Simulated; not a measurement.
# Ca4Bi2O: one candidate structure

Where does Ca4Bi2O go from the start given, structure listed in a database for this formula (I4/mmm, No. 139)?

Computed with an electronic-structure code (DFT PBE, scalar-relativistic, plane waves, PAW, unless a step's input says otherwise).

### Step 1. The system as given

It takes space group I4/mmm (No. 139, tetragonal). The conventional cell has a = 4.753 Å, b = 4.753 Å, c = 16.538 Å, α = 90.00°, β = 90.00°, γ = 90.00°. Ca (site symmetry 4mm) has 1 O at 2.69 Å in its first shell of neighbours. Ca (site symmetry mmm) is surrounded by 2 O at 2.38 Å. Bi (site symmetry 4mm) has 9 Ca at 3.25 to 3.38 Å in its first shell of neighbours. O (site symmetry 4/mmm) is surrounded by 6 Ca at 2.38 to 2.69 Å.

Coordinates:

```
CELL_PARAMETERS angstrom
-2.37662 2.37662 8.26896
2.37662 -2.37662 8.26896
2.37662 2.37662 -8.26896
ATOMIC_POSITIONS crystal
Ca 0.33728 0.33728 0.00000
Ca 0.50000 0.00000 0.50000
Ca 0.66272 0.66272 0.00000
Ca 0.00000 0.50000 0.50000
Bi 0.14076 0.14076 0.00000
Bi 0.85924 0.85924 0.00000
O 0.50000 0.50000 0.00000
```

### Step 2. A first look at the start

File input.yaml:

```yaml
crystal:
  lattice:
    - [-2.3766162559, 2.3766162559, 8.2689634701]
    - [2.3766162559, -2.3766162559, 8.2689634701]
    - [2.3766162559, 2.3766162559, -8.2689634701]
  atoms:
    - { symbol: Ca, position: [0.33727865, 0.33727865, 0.0] }
    - { symbol: Ca, position: [0.5, 0.0, 0.5] }
    - { symbol: Ca, position: [0.66272135, 0.66272135, 0.0] }
    - { symbol: Ca, position: [0.0, 0.5, 0.5] }
    - { symbol: Bi, position: [0.14075792, 0.14075792, 0.0] }
    - { symbol: Bi, position: [0.85924208, 0.85924208, 0.0] }
    - { symbol: O, position: [0.5, 0.5, 0.0] }
basis:
  ecutwfc: 420
kpoints:
  mp_grid: { grid: [6, 6, 6] }
hamiltonian:
  xc: pbe
scf:
  occupations: { method: gaussian, width: 0.1 }
  lower_state_search: "off"
output:
  forces: true
  stress: true
  eigenvalues: true
```

The run is started by

```sh
> dft run input.yaml --threads 1 --pin off --max-ram 2560MiB --backend cpu --events-out ev --progress --plain --runs-dir out
```

Output (excerpt; [...] marks lines left out):

```text
[...]
SCF converged after 7 iterations
Free energy (F): -32636.126115 eV
[...]
E sigma→0 (E₀):  -32636.126115 eV
Fermi energy:    8.952239 eV
[...]
--- Forces (eV/Å), atoms counted from 1 ---
  atom   1  Ca     0.00000000     0.00000000    -0.01034126
  atom   2  Ca     0.00000000     0.00000000    -0.00000000
  atom   3  Ca    -0.00000000     0.00000000     0.01034126
  atom   4  Ca     0.00000000     0.00000000     0.00000000
  atom   5  Bi     0.00000000    -0.00000000     0.03971177
  atom   6  Bi     0.00000000     0.00000000    -0.03971177
  atom   7  O      0.00000000     0.00000000    -0.00000000
[...]
--- Stress (GPa, compression-positive) ---
        0.347309       0.000000      -0.000000
        0.000000       0.347309      -0.000000
       -0.000000       0.000000       0.519023
  P = ⅓ Tr σ = 0.4045 GPa (4.045 kbar)
--- Band table (eV; the first three rows and the last of 30) ---
[...]
```

Wall time 18 s (1 thread of Arm Neoverse V1, shared host); peak memory 0.48 GiB.

Read-out: pressure 0.4 GPa, largest force 0.04 eV/Å, gap on this mesh 0.81 eV. By this gap the next run takes a mesh of 8×8×8 and a smearing of 0.02 eV.

### Step 3. Relaxing cell and atoms

Changes to input.yaml since step 2:

```diff
@@ -16,3 +16,3 @@
 kpoints:
-  mp_grid: { grid: [6, 6, 6] }
+  mp_grid: { grid: [8, 8, 8] }
 hamiltonian:
@@ -20,4 +20,3 @@
 scf:
-  occupations: { method: gaussian, width: 0.1 }
-  lower_state_search: "off"
+  occupations: { method: gaussian, width: 0.02 }
 output:
@@ -26 +25,6 @@
   eigenvalues: true
+relax:
+  adjacent_minimum: "off"
+  f_tol: 0.01
+  max_steps: 80
+  cell: { stress_tol: 0.05 }
```

The run is started by

```sh
> dft run input.yaml --threads 1 --pin off --max-ram 2560MiB --backend cpu --events-out ev --progress --plain --runs-dir out
```

Output:

```text
Warning: RAYON_NUM_THREADS=1 ignored (pool sized by the plan → 1); use --threads N
basis.fft_grid_basis auto: the FFT boxes are laid along the combinations [[1, 0, 1], [0, 1, 1], [0, 0, 1]] of the cell's own vectors, 4.753, 4.753 and 8.926 Å long. The dense box has 32×32×60 points. Along the cell's own vectors, as sized, it would have 60×60×60, 3.52 times as many. Of the 16 symmetry operations that the crystal satisfies within crystal.symmetry.tolerance (time reversal apart; of a slab, those that keep its plane) the dense box along the cell's own vectors carries 16, and the one as laid loses 12 of those. basis.fft_grid_basis: typed keeps the cell's own vectors: state it where this run's energies or levels are differenced outside the engine with another run's, or held beside a run that keeps those vectors.
Engine: dft, aarch64-unknown-linux-gnu
Pseudopotentials: kind: paw
Pseudopotential: Ca, paw, valence charge 10, recommended cutoff 420 eV (normal), Ca.paw
Pseudopotential: Bi, paw, valence charge 15, recommended cutoff 420 eV (normal), Bi.paw
Pseudopotential: O, paw, valence charge 6, recommended cutoff 420 eV (normal), O.paw
Functional definition: PBE
  parameter kappa = 0.804
  parameter beta = 0.06672455060314922
  exchange = pbe_x(kappa = kappa, mu = beta*pi^2/3)
  correlation = pbe_c(beta = beta)
Crystal: 7 atoms, lattice volume = 186.823 Å³
Basis set: ecut = 420 eV, 3635 PW (Γ), FFT grids on a1+a3, a2+a3, a3, exchange–correlation on 64×64×120 points (8 copies of the dense FFT grid, shifted against one another)
Bands: 46, of which v1, the nominal top of the filled ones, is band 38 counted from 1 (37 counted from 0)
Symmetry: 16 space group operations
Space group: I4/mmm (ITA 139), of the structure as read, at distance tolerance 5.7e-5 Å
k-points: 59 of 512
Non-local potential: Ca, projectors of the file, l = 0: 3, l = 1: 2, l = 2: 2
Non-local potential: Bi, projectors of the file, l = 0: 2, l = 1: 2, l = 2: 2, l = 3: 2
Non-local potential: O, projectors of the file, l = 0: 2, l = 1: 2, l = 2: 1
PAW form: soft (Blöchl's): semilocal exchange-correlation on the pseudo side does not see the compensation charge
PAW one-centre angular grid: Ca, 110 points (default); XC on 64 Gauss nodes
PAW one-centre angular grid: Bi, 590 points (default); XC on 64 Gauss nodes
PAW one-centre angular grid: O, 110 points (default); XC on 64 Gauss nodes
Initial density: superposition of atomic densities (neutral atoms: chi_scale 0, normalization atom), corrected by the library's trained network
Initial wavefunctions: pseudopotential atomic-orbital guess
Functional: x = pbe(κ = 0.804, μ = 0.2195149727645171), c = pbe(β = 0.06672455060314922)
SCF iter   1: F=—  HF=-32636.127694 eV  |F-HF|=—  |Δ(HF+E_count)|=         —  Δρ=1.37e-3  dr2=5.12e-3  ethr=1.77e-3  ⟨swp⟩=12.2  Hψ=14121  notcnv=0  defer=2
preconditioner: auto → Resta (q_TF=auto, 2.348 Å⁻¹)  ε∞=5.2  [insulator: Δε(μ)=0.808 eV  Ē_g=6.195 eV  σ=0.020 eV  W_gap=1.00  n_scr=42 (ndim 8)  ℏωp=12.7 eV  f_vac=0.000  D(μ)=0.00/eV (n_scr^D=0)  ε∞_Penn≈5.2]
SCF iter   2: F=—  HF=-32636.131822 eV  |F-HF|=—  |Δ(HF+E_count)|=   4.13e-3  Δρ=9.83e-4  dr2=3.18e-3  ethr=6.74e-6  ⟨swp⟩=3.6  Hψ=6358  notcnv=0  defer=121
SCF iter   3: F=—  HF=-32636.131849 eV  |F-HF|=—  |Δ(HF+E_count)|=   2.70e-5  Δρ=7.28e-4  dr2=1.02e-3  ethr=4.19e-6  ⟨swp⟩=2.0  Hψ=3605  notcnv=0  defer=121
SCF iter   4: F=—  HF=-32636.131823 eV  |F-HF|=—  |Δ(HF+E_count)|=   2.63e-5  Δρ=1.66e-4  dr2=1.31e-4  ethr=1.34e-6  ⟨swp⟩=2.0  Hψ=3296  notcnv=0  defer=121
SCF iter   5: F=—  HF=-32636.131799 eV  |F-HF|=—  |Δ(HF+E_count)|=   2.39e-5  Δρ=1.15e-4  dr2=3.17e-5  ethr=1.73e-7  ⟨swp⟩=2.6  Hψ=4152  notcnv=0  defer=121
SCF iter   6: F=—  HF=-32636.131706 eV  |F-HF|=—  |Δ(HF+E_count)|=   9.27e-5  Δρ=2.04e-5  dr2=1.68e-6  ethr=4.16e-8  ⟨swp⟩=2.0  Hψ=3340  notcnv=0  defer=121
SCF iter   7: F=-32636.131706 eV  HF=-32636.131706 eV  |F-HF|=4.94e-8  |Δ(HF+E_count)|=   5.30e-8  Δρ=5.08e-6  dr2=6.86e-8  ethr=1.32e-10  ⟨swp⟩=10.4  Hψ=14960  notcnv=0
SCF 1 converged in 7 iterations: F = -32636.131706 eV  dr2 = 6.86e-8
relax step   1: F+E_penalty+E_count = -32636.13170643 eV  Δ(F+E_penalty+E_count) = +0.000e0 eV  max|allowed force component| = 3.982e-2 eV/Å  Δτ_max = 0.0000 Å  P = +0.400 GPa  Ω = 186.823 Å³  (7 SCF iters, dr2 threshold 1.00e-7 eV, accepted)
Crystal: 7 atoms, lattice volume = 188.917 Å³
Basis set: ecut = 420 eV, 3659 PW (Γ), FFT grids on a1+a3, a2+a3, a3, exchange–correlation on 64×64×120 points (8 copies of the dense FFT grid, shifted against one another)
Initial density: handed on by an earlier stage of this run
Initial wavefunctions: those handed on with the density
iter 1 solved again at ethr=1.29e-6 eV; its pass at ethr=3.10e-3 eV (dr2=9.84e-4 eV) is discarded
SCF iter   1: F=—  HF=-32636.133174 eV  |F-HF|=—  |Δ(HF+E_count)|=         —  Δρ=6.41e-4  dr2=1.38e-3  ethr=1.29e-6  ⟨swp⟩=3.0  Hψ=15256  notcnv=0
preconditioner: auto → Resta (q_TF=auto, 2.344 Å⁻¹)  ε∞=5.2  [insulator: Δε(μ)=0.830 eV  Ē_g=6.180 eV  σ=0.020 eV  W_gap=1.00  n_scr=42 (ndim 8)  ℏωp=12.7 eV  f_vac=0.001  D(μ)=0.00/eV (n_scr^D=0)  ε∞_Penn≈5.2]
SCF iter   2: F=—  HF=-32636.132838 eV  |F-HF|=—  |Δ(HF+E_count)|=   3.36e-4  Δρ=3.64e-4  dr2=2.92e-4  ethr=1.29e-6  ⟨swp⟩=2.0  Hψ=3422  notcnv=0
SCF iter   3: F=—  HF=-32636.132697 eV  |F-HF|=—  |Δ(HF+E_count)|=   1.41e-4  Δρ=2.07e-4  dr2=1.04e-4  ethr=3.84e-7  ⟨swp⟩=2.0  Hψ=3422  notcnv=0
SCF iter   4: F=—  HF=-32636.132681 eV  |F-HF|=—  |Δ(HF+E_count)|=   1.65e-5  Δρ=5.96e-5  dr2=9.50e-6  ethr=1.36e-7  ⟨swp⟩=2.0  Hψ=3413  notcnv=0
SCF iter   5: F=—  HF=-32636.132682 eV  |F-HF|=—  |Δ(HF+E_count)|=   1.31e-6  Δρ=1.48e-5  dr2=7.20e-7  ethr=1.25e-8  ⟨swp⟩=2.0  Hψ=3363  notcnv=0
SCF iter   6: F=-32636.132682 eV  HF=-32636.132682 eV  |F-HF|=1.44e-8  |Δ(HF+E_count)|=   1.91e-7  Δρ=3.23e-6  dr2=2.56e-8  ethr=9.21e-10  ⟨swp⟩=7.1  Hψ=10490  notcnv=0
SCF 2 converged in 6 iterations: F = -32636.132682 eV  dr2 = 2.56e-8
relax step   2: F+E_penalty+E_count = -32636.13268236 eV  Δ(F+E_penalty+E_count) = -9.759e-4 eV  max|allowed force component| = 3.126e-2 eV/Å  Δτ_max = 0.0091 Å  P = -0.137 GPa  Ω = 188.917 Å³  energy of the carried Pulay correction = -9.948e-4 eV  (6 SCF iters, dr2 threshold 7.00e-7 eV, accepted)
Crystal: 7 atoms, lattice volume = 188.454 Å³
iter 1 solved again at ethr=3.24e-7 eV; its pass at ethr=3.10e-3 eV (dr2=2.46e-4 eV) is discarded
SCF iter   1: F=—  HF=-32636.133510 eV  |F-HF|=—  |Δ(HF+E_count)|=         —  Δρ=3.08e-4  dr2=3.30e-4  ethr=3.24e-7  ⟨swp⟩=3.2  Hψ=15397  notcnv=0
preconditioner: auto → Resta (q_TF=auto, 2.345 Å⁻¹)  ε∞=5.2  [insulator: Δε(μ)=0.820 eV  Ē_g=6.171 eV  σ=0.020 eV  W_gap=1.00  n_scr=42 (ndim 8)  ℏωp=12.7 eV  f_vac=0.000  D(μ)=0.00/eV (n_scr^D=0)  ε∞_Penn≈5.2]
SCF iter   2: F=—  HF=-32636.133431 eV  |F-HF|=—  |Δ(HF+E_count)|=   7.81e-5  Δρ=1.48e-4  dr2=4.85e-5  ethr=3.24e-7  ⟨swp⟩=2.0  Hψ=4700  notcnv=0
SCF iter   3: F=—  HF=-32636.133339 eV  |F-HF|=—  |Δ(HF+E_count)|=   9.27e-5  Δρ=8.06e-5  dr2=1.35e-5  ethr=6.38e-8  ⟨swp⟩=2.0  Hψ=4680  notcnv=0
SCF iter   4: F=—  HF=-32636.133336 eV  |F-HF|=—  |Δ(HF+E_count)|=   2.43e-6  Δρ=3.28e-5  dr2=2.16e-6  ethr=1.77e-8  ⟨swp⟩=2.0  Hψ=3330  notcnv=0
SCF iter   5: F=—  HF=-32636.133336 eV  |F-HF|=—  |Δ(HF+E_count)|=   2.95e-7  Δρ=7.13e-6  dr2=1.54e-7  ethr=2.84e-9  ⟨swp⟩=2.0  Hψ=3400  notcnv=0
SCF iter   6: F=-32636.133336 eV  HF=-32636.133336 eV  |F-HF|=3.82e-9  |Δ(HF+E_count)|=   2.27e-8  Δρ=1.76e-6  dr2=8.08e-9  ethr=8.04e-11  ⟨swp⟩=6.1  Hψ=10652  notcnv=0
SCF 3 converged in 6 iterations: F = -32636.133336 eV  dr2 = 8.08e-9
relax step   3: F+E_penalty+E_count = -32636.13333604 eV  Δ(F+E_penalty+E_count) = -6.537e-4 eV  max|allowed force component| = 3.398e-3 eV/Å  Δτ_max = 0.0058 Å  P = -0.015 GPa  Ω = 188.454 Å³  energy of the carried Pulay correction = -7.758e-4 eV  (6 SCF iters, dr2 threshold 6.11e-8 eV, accepted)
Initial wavefunctions: pseudopotential atomic-orbital guess (no wavefunctions were taken with the density)
iter 1 solved again at ethr=1.18e-6 eV; its pass at ethr=3.10e-3 eV (dr2=8.98e-4 eV) is discarded
SCF iter   1: F=—  HF=-32636.134185 eV  |F-HF|=—  |Δ(HF+E_count)|=         —  Δρ=4.35e-5  dr2=3.00e-7  ethr=1.18e-6  ⟨swp⟩=3.3  Hψ=20666  notcnv=0
eigensolver tolerance schedule: the retry pair's looser diagonalisation over-reported the residual by 2988.39 of it (diagonalisation noise at an unbounded share of the residual, at the tolerance the schedule requests for it); recorded, not acted on — ethr = c·dr2/N_el stays at c = 1.0e-1
preconditioner: auto → Resta (q_TF=auto, 2.345 Å⁻¹)  ε∞=5.2  [insulator: Δε(μ)=0.823 eV  Ē_g=6.174 eV  σ=0.020 eV  W_gap=1.00  n_scr=42 (ndim 8)  ℏωp=12.7 eV  f_vac=0.000  D(μ)=0.00/eV (n_scr^D=0)  ε∞_Penn≈5.2]
SCF iter   2: F=—  HF=-32636.134135 eV  |F-HF|=—  |Δ(HF+E_count)|=   5.00e-5  Δρ=2.20e-5  dr2=1.44e-7  ethr=3.95e-10  ⟨swp⟩=3.0  Hψ=5371  notcnv=0
SCF iter   3: F=—  HF=-32636.134141 eV  |F-HF|=—  |Δ(HF+E_count)|=   6.09e-6  Δρ=1.07e-5  dr2=1.93e-8  ethr=1.89e-10  ⟨swp⟩=2.0  Hψ=3306  notcnv=0
SCF iter   4: F=—  HF=-32636.134143 eV  |F-HF|=—  |Δ(HF+E_count)|=   1.77e-6  Δρ=5.78e-7  dr2=8.58e-10  ethr=2.54e-11  ⟨swp⟩=2.0  Hψ=3408  notcnv=0
SCF iter   5: F=—  HF=-32636.134143 eV  |F-HF|=—  |Δ(HF+E_count)|=  7.97e-10  Δρ=2.68e-7  dr2=1.60e-10  ethr=1.13e-12  ⟨swp⟩=2.0  Hψ=3204  notcnv=0
SCF iter   6: F=-32636.134143 eV  HF=-32636.134143 eV  |F-HF|=3.64e-12  |Δ(HF+E_count)|=  2.66e-10  Δρ=7.84e-8  dr2=1.86e-11  ethr=1.00e-12  ⟨swp⟩=5.5  Hψ=10006  notcnv=0
SCF 4 converged in 6 iterations: F = -32636.134143 eV  dr2 = 1.86e-11
relax step   4: F+E_penalty+E_count = -32636.13414251 eV  Δ(F+E_penalty+E_count) = -8.065e-4 eV  max|allowed force component| = 3.407e-3 eV/Å  Δτ_max = 0.0000 Å  P = -0.009 GPa  Ω = 188.454 Å³  stress off target by 2.27e-2 GPa  SCF on the basis re-selected at this cell (its energy is not comparable with the rows above)  (6 SCF iters)
basis re-selected at this cell: Δ(F+E_penalty+E_count) = -8.065e-4 eV, ΔP = +0.006 GPa vs the last step (what re-selecting the basis moved, of the pressure what is left beyond the Pulay correction that the steps carried, after the strain that the cell walked since its last selection, with what the two solves' SCF thresholds leave and, on support functions, any second-order correction that the steps lacked; it is no measure of the basis error at this ecutwfc). This SCF's stress stands 2.27e-2 GPa from its target on what of the cell is left free (relax.cell.stress_tol is 5.00e-2 GPa) and its largest allowed force component is 3.41e-3 eV/Å (relax.f_tol is 1.00e-2 eV/Å): within both
SCF converged after 6 iterations
Free energy (F): -32636.134143 eV
Harris-Foulkes:  -32636.134143 eV  (|F-HF|=3.64e-12)
Internal energy: -32636.134143 eV  (E = F + TS)
E sigma→0 (E₀):  -32636.134143 eV
Fermi energy:    8.857401 eV
--- Per-component energies (eV) ---
  E_band       = -761.404973
  E_kinetic    = 1897.339411
  E_local      = -6605.190615  (includes V_loc(G=0)·N_el)
  E_nonlocal   = 1416.318424
  E_hartree    = 2233.643360
  E_xc         = -926.852812
  E_vxc        = -1070.205522  (∫ρ·V_xc dr)
  E_paw        = -24919.154769  (= ΣΔE_a)
  E_vpaw       = -866.954828  (= ΣTr[D̂ρ^β])
  E_aug_tail   = 0.001517  (compensation charges beyond the density's cutoff)
  E_ewald      = -5732.238659
  E_smearing   = -0.000000  (= −TS)
  E_closure    = -0.000000  (closes the sum)
  Σ components = -32636.134143   (vs F -32636.134143, Δ=0.00e0)
--- Forces (eV/Å), atoms counted from 1 ---
  atom   1  Ca    -0.00000000     0.00000000    -0.00127908
  atom   2  Ca     0.00000000     0.00000000     0.00000000
  atom   3  Ca     0.00000000    -0.00000000     0.00127908
  atom   4  Ca     0.00000000    -0.00000000     0.00000000
  atom   5  Bi     0.00000000     0.00000000     0.00340707
  atom   6  Bi     0.00000000     0.00000000    -0.00340707
  atom   7  O      0.00000000     0.00000000     0.00000000
  max |Σ_I F_I| component: 8.24e-18 eV/Å
--- Stress (GPa, compression-positive) ---
       -0.022727       0.000000      -0.000000
        0.000000      -0.022727      -0.000000
        0.000000       0.000000       0.019498
  P = ⅓ Tr σ = -0.0087 GPa (-0.087 kbar)
--- Band table (eV; the first three rows and the last of 59) ---
  k-point 0: bands = ["-32.9221", "-32.9202", "-32.2431", "-32.1763", "-13.9607", "-13.9400", "-13.9313", "-13.9313", "-13.9252", "-13.9252", "-13.4640", "-13.4640", "-13.3270", "-13.2973", "-13.1381", "-13.1381", "-13.0631", "-13.0621", "-13.0552", "-13.0529", "-13.0529", "-13.0518", "-13.0493", "-13.0040", "-12.9996", "-12.9996", "-9.3247", "-1.7875", "-1.3673", "4.7773", "5.2896", "5.2896", "5.4051", "7.5987", "7.5987", "8.3887", "8.4459", "8.4459", "9.6880", "9.7799", "9.7887", "9.9750", "10.1062", "10.3880", "10.3880", "11.1401"]
  k-point 1: bands = ["-32.9218", "-32.9202", "-32.2381", "-32.1810", "-13.9668", "-13.9454", "-13.9345", "-13.9341", "-13.9333", "-13.9256", "-13.4808", "-13.4193", "-13.3273", "-13.3029", "-13.2216", "-13.1267", "-13.0588", "-13.0579", "-13.0518", "-13.0500", "-13.0488", "-13.0479", "-13.0456", "-13.0086", "-13.0026", "-13.0011", "-9.2119", "-1.6992", "-1.3309", "4.6897", "5.0284", "5.0964", "5.6922", "7.2962", "7.2972", "7.3656", "7.8726", "8.1065", "9.9163", "10.0740", "10.2623", "10.5334", "10.5955", "10.6666", "10.9068", "11.5651"]
  k-point 2: bands = ["-32.9212", "-32.9203", "-32.2259", "-32.1925", "-13.9874", "-13.9510", "-13.9455", "-13.9403", "-13.9348", "-13.9268", "-13.5299", "-13.3978", "-13.3295", "-13.3170", "-13.3137", "-13.0935", "-13.0580", "-13.0562", "-13.0477", "-13.0458", "-13.0439", "-13.0411", "-13.0276", "-13.0226", "-13.0044", "-13.0006", "-8.9538", "-1.4964", "-1.2695", "4.5315", "4.6515", "4.6598", "6.0038", "6.5283", "6.8150", "6.9106", "7.1772", "7.7202", "10.0823", "10.3470", "10.7038", "10.9328", "11.1489", "11.3952", "11.4178", "11.8959"]
  k-point 58: bands = ["-32.9217", "-32.9205", "-32.2431", "-32.1763", "-13.9588", "-13.9401", "-13.9349", "-13.9349", "-13.9211", "-13.9211", "-13.4655", "-13.4655", "-13.3311", "-13.2972", "-13.1372", "-13.1372", "-13.0629", "-13.0622", "-13.0596", "-13.0521", "-13.0521", "-13.0500", "-13.0455", "-13.0034", "-13.0004", "-13.0004", "-9.3241", "-1.6039", "-1.5788", "4.8625", "5.2929", "5.2929", "6.1427", "6.7041", "7.7595", "7.7595", "8.1006", "8.1006", "9.2685", "9.5400", "10.1338", "10.4600", "10.7630", "11.1931", "11.1931", "11.3708"]
--- Relaxed structure (3 steps of the walk, 3 accepted, 1 SCFs on fresh bases) ---
  F+E_penalty+E_count = -32636.13414251 eV   max|allowed force component| = 3.407e-3 eV/Å   (the final SCF, on the basis selected at the relaxed cell)
  cell:  # Å, volume = 188.4544 Å³
    - [-2.380954126443952, 2.380954126443952, 8.31082621606615]
    - [2.380954126443952, -2.380954126443952, 8.31082621606615]
    - [2.380954126443952, 2.380954126443952, -8.31082621606615]
  atoms:
    - { symbol: Ca, position: [0.3371777716820418, 0.3371777716820418, -9.716935202894425e-36] }
    - { symbol: Ca, position: [0.5, 3.74620169023224e-20, 0.5] }
    - { symbol: Ca, position: [0.6628222283179581, 0.6628222283179581, 6.526004474544276e-36] }
    - { symbol: Ca, position: [3.7462016902322395e-20, 0.5, 0.5] }
    - { symbol: Bi, position: [0.1409573611449857, 0.1409573611449857, 2.0943132592625838e-36] }
    - { symbol: Bi, position: [0.8590426388550144, 0.8590426388550144, 8.281157691821017e-37] }
    - { symbol: O, position: [0.5, 0.5, -2.0208285834989854e-36] }
```

It took 2.3 min on 1 thread of Arm Neoverse V1, shared host; peak memory 0.62 GiB.

Step by step:

```
step  E - E(step 1) (eV/cell)  largest force component (eV/Å)  pressure (GPa)  volume (Å³)
   1                   0.0000                          0.0398            0.40       186.82
   2                  -0.0010                          0.0313           -0.14       188.92
   3                  -0.0016                          0.0034           -0.01       188.45
   4                  -0.0024                          0.0034           -0.01       188.45
```

Step 1 is the start. Step 4 repeats the geometry before it on a plane-wave basis chosen anew for that cell, so its energy need not be comparable with the rows above.

Lengths and angles in the start's conventional setting:

|  | before | after | change |
| --- | --- | --- | --- |
| a (Å) | 4.753 | 4.762 | +0.2 % |
| b (Å) | 4.753 | 4.762 | +0.2 % |
| c (Å) | 16.538 | 16.622 | +0.5 % |
| volume (Å³/atom) | 26.69 | 26.92 | +0.9 % |
| shortest distance (Å) | 2.377 | 2.381 | +0.2 % |
| space group (0.01 Å) | I4/mmm | I4/mmm | same |

The run keeps the 16 symmetry operations of the start, so it could not have lowered the symmetry.

(Part 1 of 2 ends here.)
